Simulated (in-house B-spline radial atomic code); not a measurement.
# Md²⁸⁺: ionisation energy by several methods

Wanted: one ionisation energy, Md²⁸⁺ to configuration [Xe] 4f14 5d4, up the ladder of functionals.

Program: in-house B-spline radial atomic code version 1. Level of theory: scalar-relativistic (X2C), several functionals, spin-polarised; spherical all-electron atom at the radial basis limit. These are calculated values, not measurements, unless marked.

## Step 1: Starting point

- element: mendelevium (Z = 101)
- charge: +28
- electrons: 73
- configuration: [Xe] 4f14 5d5
- nucleus: Fermi, rms radius 5.892 fm

Outer shells as boxes (Hund's rule):

[Xe] 4f14 5d5
```
[Xe] core
4f [↑↓][↑↓][↑↓][↑↓][↑↓][↑↓][↑↓]
5d [↑ ][↑ ][↑ ][↑ ][↑ ]
```

Where spins are not typed, each open shell is filled with up spins first.

## Step 2: RPBE, a GGA

Settings, as recorded:

```ini
Z = 101
electrons = 73.0
configuration = [Xe] 4f14 5d5
hamiltonian = x2c
method = rpbe,pbe
spin_polarised = True
nucleus = fermi
rms_radius = 5.892056891708521
mass_number = 258
atomic_mass = 258.098433634
speed_of_light = 137.035999084
```

Main fields of the result record, rounded:

```text
{
  "status": "converged",
  "scf [iteration, energy, orbital gradient]": [
    [1, -35176.4092811, 5.41],
    [2, -35310.3314495, 2.61],
    [3, -35346.5536158, 0.731],
    [4, -35349.4462223, 0.193],
    [5, -35349.6081542, 0.0941],
    [6, -35349.6603672, 0.00593],
    [7, -35349.6604689, 5.12e-05],
    [8, -35349.6604689, 3.89e-06],
    [9, -35349.6604689, 2.09e-07]
  ],
  "energy [hartree]": {"total": -35349.6604689, "kinetic": 46000.3627612, "nuclear": -91679.179186, "coulomb": 10881.6676943, "xc": -552.511738421},
  "orbitals [hartree, bohr; first row names the columns]": [
    ["name", "occ", "eps", "<r>", "<r^2>", "<1/r>", "r_max"],
    ["1s up", 1.0, -5374.4166, 0.010805, 0.00017238, 175.29, 0.0056474],
    ["1s down", 1.0, -5374.4164, 0.010805, 0.00017238, 175.29, 0.0056474],
    ["2s up", 1.0, -1065.3659, 0.048358, 0.0028502, 42.674, 0.041286],
    ["2s down", 1.0, -1065.2979, 0.048357, 0.00285, 42.676, 0.041285],
    ["2p up", 3.0, -867.60314, 0.046491, 0.0026735, 28.21, 0.035551],
    ["2p down", 3.0, -867.54368, 0.046489, 0.0026734, 28.211, 0.035549],
    ["3s up", 1.0, -297.84295, 0.12721, 0.0187, 14.758, 0.11858],
    ["3s down", 1.0, -297.8141, 0.12721, 0.018699, 14.757, 0.11858],
    ["3p up", 3.0, -243.8344, 0.13297, 0.020652, 11.001, 0.12282],
    ["3p down", 3.0, -243.80316, 0.13296, 0.020649, 11.002, 0.12283],
    ["3d up", 5.0, -199.68108, 0.12285, 0.017636, 9.7462, 0.10138],
    ["3d down", 5.0, -199.629, 0.12285, 0.017636, 9.7456, 0.1014],
    ["4s up", 1.0, -99.970589, 0.27342, 0.084578, 6.1927, 0.26265],
    ["4s down", 1.0, -99.91223, 0.27346, 0.084589, 6.1899, 0.26271],
    ["4p up", 3.0, -82.169708, 0.29654, 0.10001, 4.9086, 0.28331],
    ["4p down", 3.0, -82.116834, 0.2965, 0.09995, 4.9076, 0.28339],
    ["4d up", 5.0, -65.488193, 0.30732, 0.10856, 4.3321, 0.28681],
    ["4d down", 5.0, -65.424236, 0.30714, 0.10839, 4.3331, 0.28692],
    ["5s up", 1.0, -42.919029, 0.53567, 0.31999, 2.8798, 0.52495],
    ["5s down", 1.0, -42.633086, 0.534, 0.31823, 2.8967, 0.52337],
    ["5p up", 3.0, -36.682073, 0.58876, 0.38737, 2.3932, 0.57753],
    ["5p down", 3.0, -36.352266, 0.58773, 0.38636, 2.4018, 0.57584],
    ["4f up", 7.0, -49.452927, 0.29482, 0.10044, 3.9827, 0.24365],
    ["4f down", 7.0, -49.38629, 0.29444, 0.10012, 3.9858, 0.24368],
    ["5d up", 5.0, -30.326091, 0.64186, 0.46301, 2.1044, 0.6266]
  ],
  "sum_r [bohr^k]": {"-1": 969.8033, "1": 20.00959, "2": 8.891888},
  "radius_at_0.001 [bohr]": 1.49,
  "radius_enclosing [bohr]": {"0.5": 0.2283, "0.9": 0.587, "0.99": 0.9115},
  "slater [hartree]": {
    "F0(5p up,5p up)": 1.5213,
    "F2(5p up,5p up)": 0.81802,
    "F0(5p up,5p down)": 1.5226,
    "F2(5p up,5p down)": 0.81782,
    "F0(5p up,5d up)": 1.4527,
    "F2(5p up,5d up)": 0.76736,
    "G1(5p up,5d up)": 0.96502,
    "G3(5p up,5d up)": 0.61613,
    "F0(5p down,5p down)": 1.5239,
    "F2(5p down,5p down)": 0.81763,
    "F0(5p down,5d up)": 1.4537,
    "F2(5p down,5d up)": 0.76673,
    "F0(5d up,5d up)": 1.3955,
    "F2(5d up,5d up)": 0.73999,
    "F4(5d up,5d up)": 0.51285
  },
  "ionisation_energy [hartree]": 30.9658104
}
```

Run time: 0.42 s. Hardware: 1 thread, shared host.

The run also solves the next ion with the same method; the record keeps the difference, ionisation_energy. radius_at_0.001 is where the density falls to 0.001 electrons per bohr³.

Radial density 4πr²n(r) and outer radial functions P(r) = rR(r):

```tsv
r (bohr)	4πr²n	5p down	5d up
0.00118	73.19	0.0182	0.0001
0.00176	100.9	0.0311	0.0003
0.00262	131.1	0.0533	0.0008
0.00390	156.7	0.0909	0.0021
0.00580	166.4	0.1524	0.0057
0.00863	153.5	0.2464	0.0153
0.0128	132.3	0.3707	0.0392
0.0191	142.1	0.4942	0.0966
0.0284	190.3	0.5130	0.2158
0.0423	197.4	0.2664	0.4172
0.0629	159.4	-0.2843	0.6288
0.0936	193.8	-0.6972	0.5823
0.139	160.6	-0.1912	-0.0299
0.207	132.9	0.8644	-0.8300
0.308	125.4	0.4781	-0.5392
0.458	51.27	-1.2120	0.9140
0.682	27.70	-1.4167	1.4655
1.01	3.073	-0.4221	0.6097
1.51	0.02244	-0.0260	0.0604
2.25	3.336e-06	-0.0002	0.0008
```

Clear maxima of the radial density (full grid of the record): 0.0058, 0.035, 0.11, 0.25 bohr.

X-ray form factor of the spherical density:

```tsv
sinθ/λ (1/Å)	f (electrons)
0	73.000
0.1	72.350
0.2	70.468
0.3	67.541
0.4	63.839
0.6	55.328
0.8	47.031
1	40.039
1.4	30.015
1.8	23.201
2.5	16.100
4	10.408
6	5.978
```

## Step 3: revTPSS, a meta-GGA

Changes to the settings of step 2:

```diff
@@ -4,3 +4,3 @@
 hamiltonian = x2c
-method = rpbe,pbe
+method = revtpss,revtpss
 spin_polarised = True
```

Main fields:

```text
{
  "status": "converged",
  "iterations": 9,
  "energy [hartree]": {"total": -35343.4761142, "kinetic": 45979.8635014, "nuclear": -91657.6744038, "coulomb": 10880.5881958, "xc": -546.253407541},
  "orbitals [hartree, bohr; first row names the columns]": [
    ["name", "occ", "eps", "<r>"],
    ["1s up", 1.0, -5376.6031, 0.010804],
    ["1s down", 1.0, -5376.6034, 0.010804],
    ["2s up", 1.0, -1065.6066, 0.048355],
    ["2s down", 1.0, -1065.547, 0.048354],
    ["2p up", 3.0, -867.68353, 0.046492],
    ["2p down", 3.0, -867.62805, 0.04649],
    ["3s up", 1.0, -297.93929, 0.1272],
    ["3s down", 1.0, -297.91354, 0.1272],
    ["3p up", 3.0, -243.8809, 0.13297],
    ["3p down", 3.0, -243.85062, 0.13296],
    ["3d up", 5.0, -199.68816, 0.12287],
    ["3d down", 5.0, -199.63412, 0.12287],
    ["4s up", 1.0, -100.03479, 0.27345],
    ["4s down", 1.0, -99.980978, 0.27352],
    ["4p up", 3.0, -82.215708, 0.29654],
    ["4p down", 3.0, -82.169682, 0.29654],
    ["4d up", 5.0, -65.505922, 0.30735],
    ["4d down", 5.0, -65.445067, 0.3072],
    ["5s up", 1.0, -42.952349, 0.53626],
    ["5s down", 1.0, -42.662863, 0.5344],
    ["5p up", 3.0, -36.717206, 0.58902],
    ["5p down", 3.0, -36.375433, 0.58778],
    ["4f up", 7.0, -49.45384, 0.29486],
    ["4f down", 7.0, -49.383982, 0.29446],
    ["5d up", 5.0, -30.33814, 0.64155]
  ],
  "sum_r [bohr^k]": {"-1": 969.5223, "1": 20.01115, "2": 8.892424},
  "ionisation_energy [hartree]": 30.9769821
}
```

Run time: 0.5 s. Hardware: 1 thread, shared host.

Meta-GGA runs start from a PBE run whose iterations are not counted.

## Step 4: BP86, a GGA

Changes to the settings of step 3:

```diff
@@ -4,3 +4,3 @@
 hamiltonian = x2c
-method = revtpss,revtpss
+method = b88,p86
 spin_polarised = True
```

Main fields:

```text
{
  "status": "converged",
  "iterations": 9,
  "energy [hartree]": {"total": -35351.3850719, "kinetic": 45999.2446384, "nuclear": -91678.5572817, "coulomb": 10882.1744252, "xc": -554.246853775},
  "orbitals [hartree, bohr; first row names the columns]": [
    ["name", "occ", "eps", "<r>"],
    ["1s up", 1.0, -5374.7515, 0.010805],
    ["1s down", 1.0, -5374.7509, 0.010805],
    ["2s up", 1.0, -1065.3931, 0.048358],
    ["2s down", 1.0, -1065.3259, 0.048357],
    ["2p up", 3.0, -867.72836, 0.046486],
    ["2p down", 3.0, -867.66932, 0.046484],
    ["3s up", 1.0, -297.85544, 0.12721],
    ["3s down", 1.0, -297.82629, 0.12721],
    ["3p up", 3.0, -243.87296, 0.13296],
    ["3p down", 3.0, -243.84164, 0.13295],
    ["3d up", 5.0, -199.70229, 0.12285],
    ["3d down", 5.0, -199.65122, 0.12285],
    ["4s up", 1.0, -99.974975, 0.27343],
    ["4s down", 1.0, -99.914887, 0.27346],
    ["4p up", 3.0, -82.182295, 0.29654],
    ["4p down", 3.0, -82.126535, 0.29649],
    ["4d up", 5.0, -65.497296, 0.30732],
    ["4d down", 5.0, -65.430921, 0.30715],
    ["5s up", 1.0, -42.922105, 0.53555],
    ["5s down", 1.0, -42.652216, 0.53407],
    ["5p up", 3.0, -36.683425, 0.58866],
    ["5p down", 3.0, -36.374965, 0.58768],
    ["4f up", 7.0, -49.461909, 0.29482],
    ["4f down", 7.0, -49.394083, 0.29445],
    ["5d up", 5.0, -30.324989, 0.64167]
  ],
  "sum_r [bohr^k]": {"-1": 969.7781, "1": 20.00812, "2": 8.8896},
  "ionisation_energy [hartree]": 30.9653672
}
```

It took 0.28 s on 1 thread, shared host.

## Step 5: r2SCAN, a meta-GGA

Changes to the settings of step 4:

```diff
@@ -4,3 +4,3 @@
 hamiltonian = x2c
-method = b88,p86
+method = r2scan
 spin_polarised = True
```

Main fields:

```text
{
  "status": "converged",
  "iterations": 7,
  "energy [hartree]": {"total": -35346.8724017, "kinetic": 45982.5584721, "nuclear": -91660.7738274, "coulomb": 10881.0596984, "xc": -549.716744697},
  "orbitals [hartree, bohr; first row names the columns]": [
    ["name", "occ", "eps", "<r>"],
    ["1s up", 1.0, -5379.0302, 0.010808],
    ["1s down", 1.0, -5379.0307, 0.010808],
    ["2s up", 1.0, -1067.6249, 0.048356],
    ["2s down", 1.0, -1067.5233, 0.048354],
    ["2p up", 3.0, -869.39878, 0.046495],
    ["2p down", 3.0, -869.31181, 0.046493],
    ["3s up", 1.0, -299.05123, 0.12715],
    ["3s down", 1.0, -299.0304, 0.12714],
    ["3p up", 3.0, -244.76322, 0.13293],
    ["3p down", 3.0, -244.73605, 0.13291],
    ["3d up", 5.0, -200.29611, 0.12289],
    ["3d down", 5.0, -200.23043, 0.1229],
    ["4s up", 1.0, -100.64632, 0.27333],
    ["4s down", 1.0, -100.57332, 0.27348],
    ["4p up", 3.0, -82.705108, 0.29623],
    ["4p down", 3.0, -82.648343, 0.2963],
    ["4d up", 5.0, -65.816869, 0.30715],
    ["4d down", 5.0, -65.74147, 0.30707],
    ["5s up", 1.0, -43.110124, 0.53707],
    ["5s down", 1.0, -42.759306, 0.53489],
    ["5p up", 3.0, -36.847364, 0.58938],
    ["5p down", 3.0, -36.432392, 0.58755],
    ["4f up", 7.0, -49.597271, 0.29491],
    ["4f down", 7.0, -49.51136, 0.29455],
    ["5d up", 5.0, -30.387433, 0.64164]
  ],
  "sum_r [bohr^k]": {"-1": 969.5377, "1": 20.0107, "2": 8.891876},
  "ionisation_energy [hartree]": 31.0175269
}
```

Run time: 0.43 s. Hardware: 1 thread, shared host.

## Step 6: Results

| method | rung | total energy (hartree) | ΔSCF (eV) | −ε highest (eV) | ΔSCF less tabulated (eV) |
| --- | --- | --- | --- | --- | --- |
| RPBE | GGA | -35349.6605 | 842.62 | 825.21 (5d up) | +14.62 |
| BP86 | GGA | -35351.3851 | 842.61 | 825.18 (5d up) | +14.61 |
| revTPSS | meta-GGA | -35343.4761 | 842.93 | 825.54 (5d up) | +14.93 |
| r2SCAN | meta-GGA | -35346.8724 | 844.03 | 826.88 (5d up) | +16.03 |

Against the tabulated ionisation energy, 828 ± 4 eV (tabulated theoretical; NIST Atomic Spectra Database), the best here is BP86 (+14.61 eV) and the worst r2SCAN (+16.03 eV, or 1.9 %). All methods miss on the same side by much the same amount, which points to something that they share, not to the functionals. Spin-orbit coupling is left out. Open shells are averaged spherically here, while tables refer to the lowest levels.

Members of this set that are not shown: 3 used exact exchange with fractional occupations of an open shell, which is unsound here.

What each method cost (CPU seconds, one thread, shared host; runs marked * also made radial tables):

| method | CPU time | miss (eV) |
| --- | --- | --- |
| BP86 | 0.28 s | +14.61 |
| RPBE* | 0.42 s | +14.62 |
| r2SCAN | 0.43 s | +16.03 |
| revTPSS | 0.5 s | +14.93 |
